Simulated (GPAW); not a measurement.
Runs of GPAW 26.7.0 on BaZrO3. The structure is cubic, space group Pm-3m (No. 221). Conventional cell: a = 4.191 Å, b = 4.191 Å, c = 4.191 Å, α = 90.00°, β = 90.00°, γ = 90.00°. Around Ba (site symmetry m-3m) lie 12 O at 2.96 Å. Zr (site symmetry m-3m) has 6 O at 2.10 Å as nearest neighbours. Around O (site symmetry 4/mmm) lie 2 Zr at 2.10 Å. 

| cell | target pressure | gap on the mesh (eV) | pressure (GPa) |
| --- | --- | --- | --- |
| relaxed to 30 GPa | 30 GPa | 3.34 | 30.0 |
| relaxed | - | (b) | 0.0 |
| relaxed to 5 GPa | 5 GPa | 3.19 | 5.0 |
| relaxed to 20 GPa | 20 GPa | 3.32 | 19.8 |
| relaxed to 2 GPa | 2 GPa | (a) | 2.1 |

Alike in all rows: task relaxation of cell and atoms; level PBEsol; potentials or basis PAW data sets generated in the run's folder for this functional, pw; no spin polarisation; k mesh 6 × 6 × 6; cutoff (eV) 800; smearing fermi-dirac 0.05 eV.

Problem. Fill in the values left out.

Solution. (a) 3.16; (b) 3.13.

Caveats: the real-space grid changes only in steps as the cell moves; spin-orbit coupling is left out, which moves the levels of the heavy elements.

A k mesh can miss the band edges, and the runs leave out spin-orbit coupling on Ba, Zr.

Cost: 5 timed runs behind this (PBEsol cell relaxation; inputs of 5 atoms) took 2.1 to 2.8 min of wall time each (median 2.6 min), on one thread of Arm Neoverse V2. The hosts were shared, so the times are rough.
